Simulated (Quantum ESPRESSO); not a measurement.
# NiRh (R-3m) in Quantum ESPRESSO: single point with PBEsol

Aim: the single point of NiRh with PBEsol.

All numbers are computed with Quantum ESPRESSO 7.5; they aren't measurements. Logs are shortened: lines on timing, memory, paths and dates and some standing lists are left out, and cuts for length are marked.

### Step 1. The undisturbed crystal

The structure is trigonal, space group R-3m (No. 166). The conventional cell has a = 2.628 Å, b = 2.628 Å, c = 12.335 Å, α = 90.00°, β = 90.00°, γ = 120.00°. Rh (site symmetry -3m) is surrounded by 6 Ni at 2.56 Å and 6 Rh at 2.63 Å. Around Ni (site symmetry -3m) lie 6 Rh at 2.56 Å and 6 Ni at 2.63 Å.

The cell comes from a database or a generator and needn't be the stable form of this composition.

### Step 2. Single point, PBEsol, collinear spin, ferromagnetic start (atoms moved at random, drawn with an rms of 0.05 Å)

pw.in reads:

```
&CONTROL
  calculation = 'scf'
  prefix = 'pwscf'
  outdir = './tmp'
  pseudo_dir = './pseudo'
  tprnfor = .true.
  tstress = .true.
  disk_io = 'nowf'
/
&SYSTEM
  ibrav = 0
  nat = 2
  ntyp = 2
  ecutwfc = 45
  ecutrho = 360
  nbnd = 27
  occupations = 'smearing'
  smearing = 'fd'
  degauss = 0.00367493
  nspin = 2
  starting_magnetization(1) = 0.04
  starting_magnetization(2) = 0.0556
/
&ELECTRONS
  conv_thr = 4d-10
  electron_maxstep = 120
  mixing_beta = 0.3
/
ATOMIC_SPECIES
Rh   102.9055 rh_pbesol_v1.4.uspp.F.UPF
Ni    58.6934 ni_pbesol_v1.4.uspp.F.UPF
CELL_PARAMETERS angstrom
   1.3141283400    0.7587123509    4.1117064147
  -1.3141283400    0.7587123509    4.1117064147
   0.0000000000   -1.5174247017    4.1117064147
ATOMIC_POSITIONS crystal
Rh     0.5120360000    0.5007490000    0.4870940000
Ni    -0.0235460000   -0.0023920000    0.0191600000
K_POINTS automatic
12 12 12 0 0 0
```

Potentials or basis: GBRV 1.5 PBEsol.

Command:

```
> OMP_NUM_THREADS=1 mpirun -n 2 pw.x -nk 2 -in pw.in > pw.out
```

pw.out:

```text
This program is part of the open-source Quantum ESPRESSO suite
     for quantum simulation of materials; please cite
[... 10 lines left out ...]
     --------------------
     sticks:   dense  smooth     PW     G-vecs:    dense   smooth      PW
     Sum        1109     563    203                19013     6795    1471

     Using Slab Decomposition

     bravais-lattice index     =            0
     lattice parameter (alat)  =       8.2822  a.u.
     unit-cell volume          =     165.9911 (a.u.)^3
     number of atoms/cell      =            2
     number of atomic types    =            2
     number of electrons       =        33.00
     number of Kohn-Sham states=           27
     kinetic-energy cutoff     =      45.0000  Ry
     charge density cutoff     =     360.0000  Ry
     scf convergence threshold =      4.0E-10
     mixing beta               =       0.3000
     number of iterations used =            8  plain     mixing
     Exchange-correlation= SLA  PW   PSX  PSC
                           (   1   4  10   8   0   0   0)

     celldm(1)=   8.282242  celldm(2)=   0.000000  celldm(3)=   0.000000
     celldm(4)=   0.000000  celldm(5)=   0.000000  celldm(6)=   0.000000

     crystal axes: (cart. coord. in units of alat)
               a(1) = (   0.299839   0.173112   0.938152 )
               a(2) = (  -0.299839   0.173112   0.938152 )
               a(3) = (   0.000000  -0.346225   0.938152 )

     reciprocal axes: (cart. coord. in units 2 pi/alat)
               b(1) = (  1.667559  0.962766  0.355309 )
               b(2) = ( -1.667559  0.962766  0.355309 )
               b(3) = ( -0.000000 -1.925532  0.355309 )

     PseudoPot. # 1 for Rh read from file:
     rh_pbesol_v1.4.uspp.F.UPF
     Pseudo is Ultrasoft + core correction, Zval = 15.0
     Generated by new atomic code, or converted to UPF format
     Using radial grid of  969 points,  7 beta functions with:
                l(1) =   0
                l(2) =   0
                l(3) =   1
                l(4) =   1
                l(5) =   2
                l(6) =   2
                l(7) =   2
     Q(r) pseudized with  8 coefficients,  rinner =    1.200   1.200   1.200
                                                       1.200   1.200

     PseudoPot. # 2 for Ni read from file:
     ni_pbesol_v1.4.uspp.F.UPF
     Pseudo is Ultrasoft + core correction, Zval = 18.0
     Generated by new atomic code, or converted to UPF format
     Using radial grid of  865 points,  6 beta functions with:
                l(1) =   0
                l(2) =   0
                l(3) =   1
                l(4) =   1
                l(5) =   2
                l(6) =   2
     Q(r) pseudized with 10 coefficients,  rinner =    0.980   0.980   0.980
                                                       0.980   0.980

     atomic species   valence    mass     pseudopotential
     Rh               15.00   102.90550     Rh( 1.00)
     Ni               18.00    58.69340     Ni( 1.00)

     Starting magnetic structure
     atomic species   magnetization
     Rh              0.040
     Ni              0.056

     No symmetry found

   Cartesian axes

     site n.     atom                  positions (alat units)
         1        Rh     tau(   1) = (   0.0033843   0.0066816   1.4071139  )
         2        Ni     tau(   2) = (  -0.0063428  -0.0111239  -0.0063588  )

     number of k points=   868  Fermi-Dirac smearing, width (Ry)=  0.0037

     Number of k-points >= 100: set verbosity='high' to print them.

     Dense  grid:    19013 G-vectors     FFT dimensions: (  50,  50,  50)

     Smooth grid:     6795 G-vectors     FFT dimensions: (  36,  36,  36)

     Check: negative core charge=   -0.000003
     Generating pointlists ...
     new r_m :   0.2341 (alat units)  1.9392 (a.u.) for type    1
     new r_m :   0.2341 (alat units)  1.9392 (a.u.) for type    2

     Initial potential from superposition of free atoms

     starting charge      30.4999, renormalised to      33.0000

     negative rho (up, down):  2.958E-02 2.730E-02
     Starting wfcs are   25 randomized atomic wfcs +    2 random wfcs

     Self-consistent Calculation

     iteration #  1     ecut=    45.00 Ry     beta= 0.30
     Davidson diagonalization with overlap
     ethr =  1.00E-02,  avg # of iterations =  5.2

     negative rho (up, down):  2.871E-02 2.723E-02

     total energy              =    -506.07285844 Ry
     estimated scf accuracy    <      28.04537666 Ry

     total magnetization       =     0.48 Bohr mag/cell
     absolute magnetization    =     0.50 Bohr mag/cell

     iteration #  2     ecut=    45.00 Ry     beta= 0.30
     Davidson diagonalization with overlap
     ethr =  1.00E-02,  avg # of iterations =  3.0

     negative rho (up, down):  2.981E-02 2.860E-02

     total energy              =    -512.28023225 Ry
     estimated scf accuracy    <      27.99233805 Ry

     total magnetization       =     0.16 Bohr mag/cell
     absolute magnetization    =     0.17 Bohr mag/cell

     iteration #  3     ecut=    45.00 Ry     beta= 0.30
     Davidson diagonalization with overlap
     ethr =  1.00E-02,  avg # of iterations =  2.0

     negative rho (up, down):  2.944E-02 2.901E-02

     total energy              =    -513.80660480 Ry
     estimated scf accuracy    <       2.16304925 Ry

     total magnetization       =     0.37 Bohr mag/cell
     absolute magnetization    =     0.42 Bohr mag/cell

     iteration #  4     ecut=    45.00 Ry     beta= 0.30
     Davidson diagonalization with overlap
     ethr =  6.55E-03,  avg # of iterations =  1.0

     negative rho (up, down):  2.908E-02 2.881E-02

     total energy              =    -513.87346988 Ry
     estimated scf accuracy    <       4.34940456 Ry

     total magnetization       =     1.08 Bohr mag/cell
     absolute magnetization    =     1.11 Bohr mag/cell

     iteration #  5     ecut=    45.00 Ry     beta= 0.30
     Davidson diagonalization with overlap
     ethr =  6.55E-03,  avg # of iterations =  1.0

     negative rho (up, down):  2.876E-02 2.884E-02

     total energy              =    -514.23407170 Ry
     estimated scf accuracy    <       0.42219733 Ry

     total magnetization       =     0.54 Bohr mag/cell
     absolute magnetization    =     0.58 Bohr mag/cell

     iteration #  6     ecut=    45.00 Ry     beta= 0.30
     Davidson diagonalization with overlap
     ethr =  1.28E-03,  avg # of iterations =  1.0

     negative rho (up, down):  2.846E-02 2.880E-02

     total energy              =    -514.24421481 Ry
     estimated scf accuracy    <       0.08735687 Ry

     total magnetization       =     0.66 Bohr mag/cell
     absolute magnetization    =     0.70 Bohr mag/cell

     iteration #  7     ecut=    45.00 Ry     beta= 0.30
     Davidson diagonalization with overlap
     ethr =  2.65E-04,  avg # of iterations =  1.1

     negative rho (up, down):  2.759E-02 2.881E-02

     total energy              =    -514.22466438 Ry
     estimated scf accuracy    <       0.15598425 Ry

     total magnetization       =     0.62 Bohr mag/cell
     absolute magnetization    =     0.66 Bohr mag/cell

     iteration #  8     ecut=    45.00 Ry     beta= 0.30
     Davidson diagonalization with overlap
     ethr =  2.65E-04,  avg # of iterations =  1.1

     negative rho (up, down):  2.758E-02 2.881E-02

     total energy              =    -514.23809335 Ry
     estimated scf accuracy    <       0.02995131 Ry

     total magnetization       =     0.86 Bohr mag/cell
     absolute magnetization    =     0.91 Bohr mag/cell

     iteration #  9     ecut=    45.00 Ry     beta= 0.30
     Davidson diagonalization with overlap
     ethr =  9.08E-05,  avg # of iterations =  1.1

     negative rho (up, down):  2.758E-02 2.880E-02

     total energy              =    -514.23673979 Ry
     estimated scf accuracy    <       0.02700629 Ry

     total magnetization       =     0.85 Bohr mag/cell
     absolute magnetization    =     0.90 Bohr mag/cell

     iteration # 10     ecut=    45.00 Ry     beta= 0.30
     Davidson diagonalization with overlap
     ethr =  8.18E-05,  avg # of iterations =  1.1
[... 193 lines left out ...]
     negative rho (up, down):  2.712E-02 2.914E-02

     total energy              =    -514.23723109 Ry
     estimated scf accuracy    <       0.00000155 Ry

     total magnetization       =     1.17 Bohr mag/cell
     absolute magnetization    =     1.25 Bohr mag/cell

     iteration # 27     ecut=    45.00 Ry     beta= 0.30
     Davidson diagonalization with overlap
     ethr =  3.72E-09,  avg # of iterations =  2.0

     negative rho (up, down):  2.712E-02 2.914E-02

     total energy              =    -514.23723951 Ry
     estimated scf accuracy    <       0.00000033 Ry

     total magnetization       =     1.14 Bohr mag/cell
     absolute magnetization    =     1.22 Bohr mag/cell

     iteration # 28     ecut=    45.00 Ry     beta= 0.30
     Davidson diagonalization with overlap
     ethr =  1.00E-09,  avg # of iterations =  1.0

     negative rho (up, down):  2.711E-02 2.915E-02

     total energy              =    -514.23723943 Ry
     estimated scf accuracy    <       0.00000024 Ry

     total magnetization       =     1.15 Bohr mag/cell
     absolute magnetization    =     1.23 Bohr mag/cell

     iteration # 29     ecut=    45.00 Ry     beta= 0.30
     Davidson diagonalization with overlap
     ethr =  7.16E-10,  avg # of iterations =  2.0

     negative rho (up, down):  2.711E-02 2.915E-02

     total energy              =    -514.23723985 Ry
     estimated scf accuracy    <       0.00000001 Ry

     total magnetization       =     1.15 Bohr mag/cell
     absolute magnetization    =     1.23 Bohr mag/cell

     iteration # 30     ecut=    45.00 Ry     beta= 0.30
     Davidson diagonalization with overlap
     ethr =  3.24E-11,  avg # of iterations =  2.0

     negative rho (up, down):  2.710E-02 2.915E-02

     total energy              =    -514.23723990 Ry
     estimated scf accuracy    <          7.3E-10 Ry

     total magnetization       =     1.15 Bohr mag/cell
     absolute magnetization    =     1.24 Bohr mag/cell

     iteration # 31     ecut=    45.00 Ry     beta= 0.30
     Davidson diagonalization with overlap
     ethr =  2.21E-12,  avg # of iterations =  2.3

     negative rho (up, down):  2.711E-02 2.915E-02

     total energy              =    -514.23723990 Ry
     estimated scf accuracy    <          7.1E-10 Ry

     total magnetization       =     1.15 Bohr mag/cell
     absolute magnetization    =     1.24 Bohr mag/cell

     iteration # 32     ecut=    45.00 Ry     beta= 0.30
     Davidson diagonalization with overlap
     ethr =  2.15E-12,  avg # of iterations =  2.0

     negative rho (up, down):  2.711E-02 2.915E-02

     Magnetic moment per site  (integrated on atomic sphere of radius R)
     atom   1 (R=0.234)  charge= 12.6200  magn=  0.4194
     atom   2 (R=0.234)  charge= 16.6592  magn=  0.7590

     End of self-consistent calculation

     Number of k-points >= 100: set verbosity='high' to print the bands.

     the Fermi energy is    19.6572 ev

!    total energy              =    -514.23723991 Ry
     estimated scf accuracy    <          7.4E-12 Ry
     smearing contrib. (-TS)   =      -0.00219804 Ry
     internal energy E=F+TS    =    -514.23504186 Ry

     The total energy is F=E-TS. E is the sum of the following terms:
     one-electron contribution =    -226.13227144 Ry
     hartree contribution      =     138.49038541 Ry
     xc contribution           =     -64.99285943 Ry
     ewald contribution        =    -361.60029640 Ry

     total magnetization       =     1.15 Bohr mag/cell
     absolute magnetization    =     1.24 Bohr mag/cell

     convergence has been achieved in  32 iterations

     negative rho (up, down):  2.711E-02 2.915E-02

     Forces acting on atoms (cartesian axes, Ry/au):

     atom    1 type  1   force =    -0.00452770   -0.00853416   -0.01166768
     atom    2 type  2   force =     0.00452770    0.00853416    0.01166768

     Total force =     0.021423     Total SCF correction =     0.000001

     Computing stress (Cartesian axis) and pressure

     negative rho (up, down):  2.711E-02 2.915E-02
          total   stress  (Ry/bohr**3)                   (kbar)     P=      -10.00
  -0.00019612  -0.00000113  -0.00001152          -28.85       -0.17       -1.69
  -0.00000113  -0.00016933   0.00003575           -0.17      -24.91        5.26
  -0.00001152   0.00003575   0.00016142           -1.69        5.26       23.75

=------------------------------------------------------------------------------=
   JOB DONE.
=------------------------------------------------------------------------------=
```

Wall time 17 min (2 MPI ranks of Intel Xeon Platinum 8488C (Sapphire Rapids), shared host); peak memory 0.88 GiB.

Results:

```
Free energy                                           : -6996.5541 eV
Pressure                                              : -1.0 GPa
Largest force                                         : 0.389 eV/Å
Band gap on the k mesh                                : none (metal or under the smearing width)
Net moment                                            : 1.15 μB per cell
Absolute moment                                       : 1.24 μB per cell
Site moments                                          : Rh +0.42; Ni +0.76 μB
Valence electrons inside the program's atomic spheres : Rh 12.62; Ni 16.66
```

Forces on the atoms (eV/Å):
```
Rh  -0.116 -0.219 -0.300
Ni   0.116  0.219  0.300
```

Stress tensor (GPa, compression positive):
```
-2.89 -0.02 -0.17
-0.02 -2.49  0.53
-0.17  0.53  2.37
```

Levels at points of the mesh, in eV from the Fermi level:
Spin up:
```tsv
k point	band 13	band 14	band 15	band 16	band 17	band 18	band 19	band 20	band 21	band 22
(0.00, 0.00, 0.00)	-2.61	-2.48	-1.32	-1.30	0.10	0.12	0.65	7.92	17.14	19.99
(0.00, 0.00, -0.50)	-2.45	-1.85	-1.48	-0.87	0.94	2.16	4.20	8.08	11.06	13.69
(0.00, -0.50, -0.50)	-0.87	-0.61	-0.01	0.04	0.41	0.97	2.98	6.92	11.00	13.20
(-0.50, -0.50, -0.50)	-2.60	-2.20	-2.18	-1.62	-1.58	-0.62	-0.59	14.26	17.63	17.77
(-0.50, 0.00, 0.00)	-2.45	-1.89	-1.44	-0.86	0.94	2.16	4.21	8.15	10.99	13.62
(0.00, -0.50, 0.00)	-2.50	-1.82	-1.41	-0.86	0.93	2.19	4.18	8.16	10.98	13.68
(0.50, 0.00, 0.50)	-0.87	-0.57	-0.02	0.01	0.39	0.97	2.94	6.94	11.03	13.25
(-0.50, -0.50, 0.00)	-0.87	-0.62	-0.05	0.04	0.47	0.97	2.96	6.90	11.02	13.20
```
Spin down:
```csv
k point,band 14,band 15,band 16,band 17,band 18,band 19
"(0.00, 0.00, 0.00)",-1.76,-0.65,-0.64,0.65,0.70,0.71
"(0.00, 0.00, -0.50)",-1.13,-1.04,0.02,1.25,2.63,4.38
"(0.00, -0.50, -0.50)",0.00,0.31,0.67,0.97,1.31,3.04
"(-0.50, -0.50, -0.50)",-1.39,-1.38,-0.86,-0.79,-0.22,-0.17
"(-0.50, 0.00, 0.00)",-1.22,-0.96,0.03,1.25,2.62,4.40
"(0.00, -0.50, 0.00)",-1.10,-0.95,0.03,1.25,2.66,4.36
"(0.50, 0.00, 0.50)",0.00,0.27,0.64,0.97,1.31,2.99
"(-0.50, -0.50, 0.00)",0.00,0.31,0.67,1.01,1.31,3.01
```
